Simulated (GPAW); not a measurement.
InSb3: equation of state with LDA

Crystal: InSb3.

```
Sb In
1.0
     4.80637    0.00000    0.00000
     0.00000    4.80637    0.00000
     0.00000    0.00000    4.80637
Sb In
3 1
Direct
  0.50000 0.50000 0.00000
  0.00000 0.50000 0.50000
  0.50000 0.00000 0.50000
  0.00000 0.00000 0.00000
```

The cell comes from a database or a generator and needn't be the stable form of this composition.

- Program: GPAW 26.7.0
- Task: equation of state
- Functional: LDA
- Potentials or basis: the program's PAW data sets (release 1.2.1) made for this functional
- Cutoff: 600 eV
- Basis: pw
- k mesh: 6 × 6 × 6
- Occupations: fermi-dirac, width 0.05 eV
- Spin: no spin polarisation

```
Equilibrium volume : 25.71 Å³/atom (rough: see the caveat)
Bulk modulus       : 65 GPa (rough)
```

Energy against volume, from the lowest point:
```
volume (Å³/atom)  energy (meV/atom)
          26.093               0.00
          26.648               5.32
          27.203              14.49
          27.758              27.03
          28.313              42.53
          28.868              60.56
          29.424              80.81
```

Wall time 6.3 min on 1 thread of Intel(R) Xeon(R) Platinum 8259CL CPU @ 2.50GHz (Skylake/Cascade Lake) (shared host), peak memory 0.56 GiB.

Caveat: the minimum lies near or beyond the end of the volumes run. The run has no spin-orbit coupling, so splittings on Sb are missing.
